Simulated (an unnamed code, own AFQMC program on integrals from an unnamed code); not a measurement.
# GeO (singlet): quantum Monte Carlo beside coupled cluster at distance Ge1–O2 = 5.447 Å, cc-pVDZ

Aim: compute GeO (singlet) with auxiliary-field quantum Monte Carlo on the same integrals as coupled cluster, and set the energies side by side.

The runs use the unnamed code, Gaussian basis, and an in-house AFQMC program on its integrals; all values are calculated; cc-pVDZ, frozen cores.

Plan: PBE (unrestricted); r2SCAN (unrestricted); PBE0 (unrestricted); B3LYP (unrestricted); wB97M-V (unrestricted); B2PLYP (unrestricted); CCSD(T) on RHF; CCSDT(Q) on RHF; Phaseless AFQMC, CISD trial on RHF; Phaseless AFQMC, single-determinant trial on RHF; Free-projection AFQMC, CISD trial on RHF; UHF; CCSD(T) on UHF; CCSDT(Q) on UHF; Phaseless AFQMC, CISD trial on UHF; Phaseless AFQMC, single-determinant trial on UHF; Free-projection AFQMC, CISD trial on UHF.

3 further runs of the same task are left out: 3 that didn't finish.

## 1. What is computed

The geometry derives from a PBE0/def2-TZVP stationary point (not a proven minimum). One bond is set to the value named and the two fragments are kept rigid. No spin-orbit coupling is included. The filled d shell of Ge may be among the frozen orbitals whatever the setting's name suggests; the logs give the count.

2 atoms, charge 0, spin multiplicity 1.

Atoms are counted from 1 here; the program's logs count them from 0.

No contacts short enough for the rule that draws bonds.

## 2. PBE (unrestricted)

File in.yaml:

```yaml
crystal:
  periodic: [false, false, false]
  atoms:
    - {symbol: Ge, position_ang: [0.000000, 0.000000, 0.000000]}
    - {symbol: O, position_ang: [0.000000, 0.000000, 5.447000]}
basis:
  gaussian: {orbitals: cc-pVDZ}
magnetization: {spin_polarized: true, initial_magnetization: 0}
hamiltonian: {xc: {name: PBE}}
output: {orbitals: {seedname: orbitals}}
```

The run is started by

```console
> dft run in.yaml --threads 1 --pin off --events-out ev --progress --plain --max-ram 1382MiB
```

The program printed, cut to the lines that bear on the results:

```text
Functional definition: PBE
  name "PBE"
  cite "Perdew, Burke & Ernzerhof, Phys. Rev. Lett. 77, 3865 (1996) doi:10.1103/PhysRevLett.77.3865"
  parent pbe
[...]
456 factors; integrals over basis functions are off by at most 7.3e-5 eV
[...]
mean field -58546.88687592 eV, -2151.5584081850 hartree, gradient 3.3e-6 eV, S^2 1.888751; 22 other end points of the search recorded, 0 dependent functions left out
reference -58546.88690641 eV, -2151.5584093053 hartree; 20, 20 occupied and 21, 21 virtual orbitals, 456 factors
Total energy: -58546.88690641 eV, -2151.5584093053 hartree
```

Wall time 13 s (1 thread of AMD EPYC 9R45 (Zen 5), shared host).

From the report: ⟨S²⟩ of the determinant 1.889 (pure singlet: 0.00). The determinant is far from a pure spin state, so its energy mixes those of several spin states (harmless only where they are near-degenerate, as at dissociation).

## 3. r2SCAN (unrestricted)

Edit in.yaml of step 2 so:

```diff
@@ -8,3 +8,2 @@
 magnetization: {spin_polarized: true, initial_magnetization: 0}
-hamiltonian: {xc: {name: PBE}}
-output: {orbitals: {seedname: orbitals}}
+hamiltonian: {xc: {name: r2SCAN}}
```

Launched as before.

The program printed, cut to the lines that bear on the results:

```text
Functional definition: r2SCAN
  name "r2SCAN"
  cite "Furness, Kaplan, Ning, Perdew & Sun, J. Phys. Chem. Lett. 11, 8208 (2020) doi:10.1021/acs.jpclett.0c02405"
  cite "Furness, Kaplan, Ning, Perdew & Sun, J. Phys. Chem. Lett. 11, 9248 (2020) doi:10.1021/acs.jpclett.0c03077"
  parent r2scan
[...]
456 factors; integrals over basis functions are off by at most 7.3e-5 eV
[...]
mean field -58556.36014976 eV, -2151.9065445772 hartree, gradient 1.9e-6 eV, S^2 1.969586; 20 other end points of the search recorded, 0 dependent functions left out
reference -58556.36015891 eV, -2151.9065449134 hartree; 20, 20 occupied and 21, 21 virtual orbitals, 456 factors
Total energy: -58556.36015891 eV, -2151.9065449134 hartree
```

Wall time 35 s (1 thread of AMD EPYC 9R45 (Zen 5), shared host).

From the report: ⟨S²⟩ of the determinant 1.970 (pure singlet: 0.00). The determinant is far from a pure spin state, so its energy mixes those of several spin states (harmless only where they are near-degenerate, as at dissociation).

## 4. PBE0 (unrestricted)

Edit in.yaml of step 3 so:

```diff
@@ -8,2 +8,3 @@
 magnetization: {spin_polarized: true, initial_magnetization: 0}
-hamiltonian: {xc: {name: r2SCAN}}
+hamiltonian: {xc: {name: PBE0}}
+output: {orbitals: {seedname: orbitals}}
```

Same command.

The program printed, cut to the lines that bear on the results:

```text
Functional definition: PBE0
  name "PBE0"
  cite "Adamo & Barone, J. Chem. Phys. 110, 6158 (1999) doi:10.1063/1.478522"
  cite "Perdew, Burke & Ernzerhof, Phys. Rev. Lett. 77, 3865 (1996) doi:10.1103/PhysRevLett.77.3865"
  parent pbe
[...]
456 factors; integrals over basis functions are off by at most 7.3e-5 eV
[...]
mean field -58548.58555982 eV, -2151.6208336667 hartree, gradient 4.2e-6 eV, S^2 2.004834; 14 other end points of the search recorded, 0 dependent functions left out
reference -58548.58558342 eV, -2151.6208345340 hartree; 20, 20 occupied and 21, 21 virtual orbitals, 456 factors
Total energy: -58548.58558342 eV, -2151.6208345340 hartree
```

Wall time 7.5 s (1 thread of AMD EPYC 9R45 (Zen 5), shared host).

From the report: ⟨S²⟩ of the determinant 2.005 (pure singlet: 0.00). The determinant is far from a pure spin state, so its energy mixes those of several spin states (harmless only where they are near-degenerate, as at dissociation).

## 5. B3LYP (unrestricted)

Edit in.yaml of step 4 so:

```diff
@@ -8,3 +8,2 @@
 magnetization: {spin_polarized: true, initial_magnetization: 0}
-hamiltonian: {xc: {name: PBE0}}
-output: {orbitals: {seedname: orbitals}}
+hamiltonian: {xc: {name: B3LYP}}
```

Launched as before.

The program printed, cut to the lines that bear on the results:

```text
Functional definition: B3LYP
  name "B3LYP"
  cite "Stephens, Devlin, Chabalowski & Frisch, J. Phys. Chem. 98, 11623 (1994) doi:10.1021/j100096a001"
  cite "Becke, Phys. Rev. A 38, 3098 (1988) doi:10.1103/PhysRevA.38.3098"
  cite "Lee, Yang & Parr, Phys. Rev. B 37, 785 (1988) doi:10.1103/PhysRevB.37.785"
  cite "Vosko, Wilk & Nusair, Can. J. Phys. 58, 1200 (1980) doi:10.1139/p80-159"
[...]
456 factors; integrals over basis functions are off by at most 7.3e-5 eV
[...]
mean field -58559.06661545 eV, -2152.0060053567 hartree, gradient 2.8e-6 eV, S^2 1.985635; 16 other end points of the search recorded, 0 dependent functions left out
reference -58559.06681334 eV, -2152.0060126291 hartree; 20, 20 occupied and 21, 21 virtual orbitals, 456 factors
Total energy: -58559.06681334 eV, -2152.0060126291 hartree
```

Run time: 8 s. Hardware: 1 thread of AMD EPYC 9R45 (Zen 5), shared host.

From the report: ⟨S²⟩ of the determinant 1.986 (pure singlet: 0.00). The determinant is far from a pure spin state, so its energy mixes those of several spin states (harmless only where they are near-degenerate, as at dissociation).

## 6. wB97M-V (unrestricted)

Edit in.yaml of step 5 so:

```diff
@@ -8,2 +8,3 @@
 magnetization: {spin_polarized: true, initial_magnetization: 0}
-hamiltonian: {xc: {name: B3LYP}}
+hamiltonian: {xc: {name: wB97M-V}}
+output: {orbitals: {seedname: orbitals}}
```

Same command.

The program printed, cut to the lines that bear on the results:

```text
Functional definition: wB97M-V
  name "wB97M-V"
  cite "Mardirossian & Head-Gordon, J. Chem. Phys. 144, 214110 (2016) doi:10.1063/1.4952647"
  cite "Becke, J. Chem. Phys. 107, 8554 (1997) doi:10.1063/1.475007"
  cite "Vydrov & Van Voorhis, J. Chem. Phys. 133, 244103 (2010) doi:10.1063/1.3521275"
  # Of w^i u^j: cxij and so on, Table III.
[...]
  gx(w, u) = 1 - cx + cx01*u + cx10*w
  gss(w, u) = css00 + css04*u^4 + css10*w + css20*w^2 + css43*w^4*u^3
  gos(w, u) = cos00 + cos10*w + (cos20 + cos21*u)*w^2 + (cos60 + cos61*u)*w^6
[...]
      + integral(e_c_pw_mod_opposite_spin*gos(b97_w_opposite, b97_u_opposite)) + vv10(b, c)
456 factors; integrals over basis functions are off by at most 7.3e-5 eV
107 factors; integrals over basis functions are off by at most 1.3e-4 eV
[...]
mean field -58554.25592260 eV, -2151.8292156553 hartree, gradient 3.2e-6 eV, S^2 2.004540; 13 other end points of the search recorded, 0 dependent functions left out
reference -58554.25594959 eV, -2151.8292166474 hartree; 20, 20 occupied and 21, 21 virtual orbitals, 456 factors
Total energy: -58554.25594959 eV, -2151.8292166474 hartree
```

It took 66 s on 1 thread of AMD EPYC 9R45 (Zen 5), shared host.

From the report: ⟨S²⟩ of the determinant 2.005 (pure singlet: 0.00). The determinant is far from a pure spin state, so its energy mixes those of several spin states (harmless only where they are near-degenerate, as at dissociation).

## 7. B2PLYP (unrestricted)

Edit in.yaml of step 6 so:

```diff
@@ -8,3 +8,3 @@
 magnetization: {spin_polarized: true, initial_magnetization: 0}
-hamiltonian: {xc: {name: wB97M-V}}
-output: {orbitals: {seedname: orbitals}}
+hamiltonian: {xc: {name: B2PLYP}}
+correlation: {electrons: outside_noble_gas}
```

Same command.

The program printed, cut to the lines that bear on the results:

```text
Functional definition: B2PLYP
  name "B2PLYP"
  cite "Grimme, J. Chem. Phys. 124, 034108 (2006) doi:10.1063/1.2148954"
  cite "Becke, Phys. Rev. A 38, 3098 (1988) doi:10.1103/PhysRevA.38.3098"
  cite "Lee, Yang & Parr, Phys. Rev. B 37, 785 (1988) doi:10.1103/PhysRevB.37.785"
[...]
456 factors; integrals over basis functions are off by at most 7.3e-5 eV
[...]
mean field -58543.81091443 eV, -2151.4453686850 hartree, gradient 2.2e-10 eV, S^2 2.006608; 16 other end points of the search recorded, 0 dependent functions left out
15 core orbitals not correlated: weight in the atoms' cores, before any rotation towards them, 1.000 or more for the frozen orbitals, at most 0.000 for the correlated occupied ones
reference -58543.81104562 eV, -2151.4453735060 hartree; 5, 5 occupied and 21, 21 virtual orbitals, 456 factors
second order -4.62344636 eV of doubles, -0.00000000 eV of singles
Total energy: -58545.05937613 eV, -2151.4912488064 hartree
```

Run time: 22 s. Hardware: 1 thread of AMD EPYC 9R45 (Zen 5), shared host.

From the report: ⟨S²⟩ of the determinant 2.007 (pure singlet: 0.00). The determinant is far from a pure spin state, so its energy mixes those of several spin states (harmless only where they are near-degenerate, as at dissociation).

## 8. CCSD(T) on RHF

File in.yaml:

```yaml
crystal:
  periodic: [false, false, false]
  atoms:
    - {symbol: Ge, position_ang: [0.000000, 0.000000, 0.000000]}
    - {symbol: O, position_ang: [0.000000, 0.000000, 5.447000]}
basis:
  gaussian: {orbitals: cc-pVDZ}
magnetization: {spin_polarized: false}
correlation: {method: ccsd_t, electrons: outside_noble_gas, hamiltonian_folder: ham}
```

Same command.

The program printed, cut to the lines that bear on the results:

```text
Functional definition: HF
  name "HF"
  cite "Fock, Z. Phys. 61, 126 (1930) doi:10.1007/BF01340294"
  parent pbe
[...]
456 factors; integrals over basis functions are off by at most 7.3e-5 eV
[...]
mean field -58501.64305641 eV, -2149.8957284850 hartree, gradient 1.3e-6 eV, S^2 0.000000; 25 other end points of the search recorded, 0 dependent functions left out; unrestricted orbitals would lower it
[...]
determinant -58501.64305641 eV, -2149.8957284850 hartree, with singles and doubles -58507.81693421 eV, -2150.1226143097 hartree
determinant -58501.63116341 eV, -2149.8952914255 hartree, with singles and doubles -58507.88795901 eV, -2150.1252244228 hartree
determinant -58501.62679979 eV, -2149.8951310654 hartree, with singles and doubles -58507.87693411 eV, -2150.1248192651 hartree
determinant -58501.61550519 eV, -2149.8947159966 hartree, with singles and doubles -58507.86791384 eV, -2150.1244877763 hartree
[...]
determinant -58501.61548039 eV, -2149.8947150850 hartree, with singles and doubles -58507.91437602 eV, -2150.1261952299 hartree
determinant -58493.99879028 eV, -2149.6148068862 hartree, with singles and doubles -58506.35579131 eV, -2150.0689182984 hartree
determinant -58493.99879028 eV, -2149.6148068862 hartree, with singles and doubles -58510.24555094 eV, -2150.2118643281 hartree
unrestricted determinant -58506.76656488 eV, -2150.0840139485 hartree, S^2 2.0133
15 core orbitals not correlated: weight in the atoms' cores, before any rotation towards them, 1.000 or more for the frozen orbitals, at most 0.000 for the correlated occupied ones
reference -58501.64305641 eV, -2149.8957284850 hartree; 5, 5 occupied and 21, 21 virtual orbitals, 456 factors
second order -4.58866680 eV of doubles, -0.00000000 eV of singles
cycle   1  -6.28413461 eV  change   -2.6e-7 eV  update   2.1e-6
perturbative correction -0.26629139 eV, -0.0097860279 hartree
WARN: in the space of 9 natural orbitals, full CI finds another state of this spin 2.864 eV below this run's state, or below the method's energy where it doesn't find this run's state
Total energy: -58508.19348241 eV, -2150.1364522005 hartree
```

It took 15 s on 1 thread of AMD EPYC 9R45 (Zen 5), shared host.

From the report: correlation -6.5504 eV; T1 0.006; largest double amplitude 0.34. The report marks this result as in doubt.

This run also writes the integrals to the folder ham.

## 9. CCSDT(Q) on RHF

Edit in.yaml of step 8 so:

```diff
@@ -8,2 +8,2 @@
 magnetization: {spin_polarized: false}
-correlation: {method: ccsd_t, electrons: outside_noble_gas, hamiltonian_folder: ham}
+correlation: {method: ccsdt_q, electrons: outside_noble_gas}
```

Launched as before.

The program printed, cut to the lines that bear on the results:

```text
Functional definition: HF
  name "HF"
  cite "Fock, Z. Phys. 61, 126 (1930) doi:10.1007/BF01340294"
  parent pbe
[...]
674 factors; integrals over basis functions are off by at most 4.5e-8 eV
[...]
mean field -58501.64305920 eV, -2149.8957285876 hartree, gradient 1.2e-6 eV, S^2 0.000000; 26 other end points of the search recorded, 0 dependent functions left out; unrestricted orbitals would lower it
[...]
determinant -58501.64305920 eV, -2149.8957285876 hartree, with singles and doubles -58507.81693380 eV, -2150.1226142945 hartree
determinant -58501.63116366 eV, -2149.8952914345 hartree, with singles and doubles -58507.88796563 eV, -2150.1252246661 hartree
determinant -58501.63113760 eV, -2149.8952904772 hartree, with singles and doubles -58507.88792927 eV, -2150.1252233298 hartree
determinant -58501.62682649 eV, -2149.8951320465 hartree, with singles and doubles -58507.87706815 eV, -2150.1248241910 hartree
[...]
determinant -58493.99879106 eV, -2149.6148069150 hartree, with singles and doubles -58510.24556831 eV, -2150.2118649664 hartree
[...]
unrestricted determinant -58506.76656598 eV, -2150.0840139890 hartree, S^2 2.0133
15 core orbitals not correlated: weight in the atoms' cores, before any rotation towards them, 1.000 or more for the frozen orbitals, at most 0.000 for the correlated occupied ones
reference -58501.64305920 eV, -2149.8957285876 hartree; 5, 5 occupied and 21, 21 virtual orbitals, 674 factors
second order -4.58868013 eV of doubles, -0.00000000 eV of singles
cycle   1  -5.40397468 eV  change   -8.2e-1 eV  update   8.5e-2
[...]
the amplitudes didn't converge, or were refused; trying again from the screening CCSD amplitudes
[...]
cycle 188  -6.62846931 eV  change   -1.5e-9 eV  update   1.1e-6
perturbative correction -0.09294207 eV, -0.0034155580 hartree
WARN: in the space of 9 natural orbitals, full CI finds another state of this spin 2.839 eV below this run's state, or below the method's energy where it doesn't find this run's state
Total energy: -58508.36447057 eV, -2150.1427358998 hartree
```

Wall time 32 s (1 thread of AMD EPYC 9R45 (Zen 5), shared host).

From the report: correlation -6.7214 eV; T1 0.006; largest double amplitude 0.45. The report marks this result as in doubt.

## 10. Phaseless AFQMC, CISD trial on RHF

It reads the integrals that the CCSD(T) run on this determinant wrote.

The run is started by

```console
> afqmc ham --method phaseless --trial cisd --walkers 70 --populations 1 --least-time 40 --time-step 0.005 --steps-per-block 50 --equilibration-blocks 40 --max-blocks 300 --target-error 0.00076 --factor-cut 1e-05 --seed 1251 --release-times 0.24,0.51,0.99,1.62,2.4 --release-step 0.03 --release-every 4 --taylor-order 6
```

The program printed:

```text
orbitals 26  electrons 5 5  factors 140 of 456
reference energy -2149.89572848 Eh
CCSD correlation -0.23093888 Eh in 24 cycles, weight of the determinant in the CISD state 0.6568
energy of the start -2150.126667 Eh
 block  time / (1/Eh)  mean weight  energy / Eh
     1     0.250  0.9986  -2150.123123
     2     0.500  0.9992  -2150.123445
     3     0.750  1.0015  -2150.127938
     4     1.000  1.0029  -2150.123385
     5     1.250  1.0005  -2150.124677
     6     1.500  0.9972  -2150.123448
     7     1.750  0.9971  -2150.125669
     8     2.000  1.0022  -2150.127997
     9     2.250  0.9988  -2150.125276
    10     2.500  0.9997  -2150.123842
    17     4.250  0.9989  -2150.134881
    25     6.250  0.9988  -2150.128699
    33     8.250  1.0015  -2150.130579
    41    10.250  0.9999  -2150.130922
    49    12.250  0.9986  -2150.123206
    57    14.250  1.0019  -2150.140848
    65    16.250  0.9927  -2150.140448
    73    18.250  0.9976  -2150.139409
    81    20.250  1.0012  -2150.135197
    89    22.250  1.0007  -2150.141739
    97    24.250  0.9980  -2150.121953
   105    26.250  1.0004  -2150.142964
   113    28.250  0.9996  -2150.129048
   121    30.250  1.0006  -2150.126369
   129    32.250  0.9986  -2150.121124
   137    34.250  1.0006  -2150.147398
   145    36.250  1.0012  -2150.144905
   153    38.250  1.0011  -2150.130487
   161    40.250  0.9982  -2150.128523
   169    42.250  0.9974  -2150.145390
   177    44.250  0.9979  -2150.142039
   185    46.250  1.0037  -2150.131684
   193    48.250  1.0013  -2150.150102
   201    50.250  0.9957  -2150.123573
   209    52.250  0.9990  -2150.151422
   217    54.250  0.9974  -2150.137479
   225    56.250  1.0008  -2150.127547
   233    58.250  1.0006  -2150.150494
   241    60.250  1.0002  -2150.111234
   249    62.250  1.0005  -2150.149802
   257    64.250  0.9852  -2150.151378
   265    66.250  1.0011  -2150.146895
   273    68.250  0.9992  -2150.126882
   281    70.250  1.0007  -2150.135970
   289    72.250  1.0018  -2150.117451
   297    74.250  1.0030  -2150.118464
   305    76.250  1.0021  -2150.114231
   313    78.250  0.9974  -2150.128513
   321    80.250  1.0003  -2150.120127
   329    82.250  1.0007  -2150.148735
   337    84.250  1.0006  -2150.127350
blocks merged  error / Eh  count
     1  0.000675  300
     2  0.000788  150
     4  0.000905  75
     8  0.000976  37
    16  0.001170  18
    32  0.001013  9
released: time / (1/Eh)  energy / Eh  error  mean overlap
  0.24  -2150.137114  0.002117  1.0008
  0.51  -2150.138185  0.002350  1.0002
  0.99  -2150.136805  0.003928  1.0047
  1.62  -2150.134688  0.004983  1.0291
  2.40  -2150.128871  0.014270  1.0196
energy -2150.135165 +/- 0.001170 Eh
```

Energy -58508.1585 ± 0.0319 eV. Caveats: constraint bias not in the error; error above the target; lower state.

## 11. Phaseless AFQMC, single-determinant trial on RHF

It reads the integrals that the CCSD(T) run on this determinant wrote.

The run is started by

```console
> afqmc ham --method phaseless --trial hf --walkers 140 --populations 1 --least-time 40 --time-step 0.005 --steps-per-block 20 --equilibration-blocks 160 --max-blocks 600 --target-error 0.00228 --factor-cut 1e-05 --seed 1336 --taylor-order 6
```

The program printed:

```text
orbitals 26  electrons 5 5  factors 140 of 456
reference energy -2149.89572848 Eh
CCSD correlation -0.23093888 Eh in 24 cycles, weight of the determinant in the CISD state 0.6568
energy of the start -2149.895728 Eh
 block  time / (1/Eh)  mean weight  energy / Eh
     1     0.100  1.0000  -2149.942081
     2     0.200  1.0026  -2149.986364
     3     0.300  1.0003  -2150.014168
     4     0.400  0.9993  -2150.025531
     5     0.500  1.0005  -2150.040118
     6     0.600  0.9999  -2150.039938
     7     0.700  1.0018  -2150.054405
     8     0.800  1.0014  -2150.067345
     9     0.900  1.0020  -2150.062398
    10     1.000  0.9989  -2150.060800
    20     2.000  0.9989  -2150.103214
    39     3.900  1.0007  -2150.098037
    58     5.800  0.9998  -2150.118601
    77     7.700  0.9980  -2150.106790
    96     9.600  0.9984  -2150.162627
   115    11.500  0.9999  -2150.175014
   134    13.400  0.9989  -2150.154859
   153    15.300  0.9993  -2150.180213
   172    17.200  1.0002  -2150.160782
   191    19.100  0.9992  -2150.148311
   210    21.000  0.9968  -2150.120437
   229    22.900  1.0024  -2150.160948
   248    24.800  1.0029  -2150.163543
   267    26.700  1.0006  -2150.171209
   286    28.600  1.0065  -2150.206280
   305    30.500  1.0007  -2150.185139
   324    32.400  1.0006  -2150.161138
   343    34.300  1.0011  -2150.159629
   362    36.200  1.0002  -2150.145008
   381    38.100  1.0006  -2150.163024
   400    40.000  0.9999  -2150.148855
   419    41.900  1.0010  -2150.188348
   438    43.800  0.9935  -2150.156149
   457    45.700  1.0031  -2150.179180
   476    47.600  0.9992  -2150.185711
   495    49.500  1.0024  -2150.172979
   514    51.400  1.0005  -2150.196658
   533    53.300  1.0014  -2150.118885
   552    55.200  1.0002  -2150.191507
   571    57.100  1.0017  -2150.175091
   590    59.000  1.0018  -2150.226252
   609    60.900  1.0022  -2150.208844
   628    62.800  1.0020  -2150.174510
   647    64.700  0.9996  -2150.156955
   666    66.600  0.9982  -2150.128165
   685    68.500  0.9977  -2150.151627
   704    70.400  0.9983  -2150.164652
   723    72.300  1.0001  -2150.110664
   742    74.200  1.0015  -2150.145953
blocks merged  error / Eh  count
     1  0.001191  600
     2  0.001469  300
     4  0.001774  150
     8  0.002060  75
    16  0.002445  37
    32  0.002693  18
    64  0.003003  9
energy -2150.165458 +/- 0.002693 Eh
```

Energy -58508.9828 ± 0.0733 eV. Caveats: constraint bias not in the error; lower state.

(Part 1 of 2 ends here.)
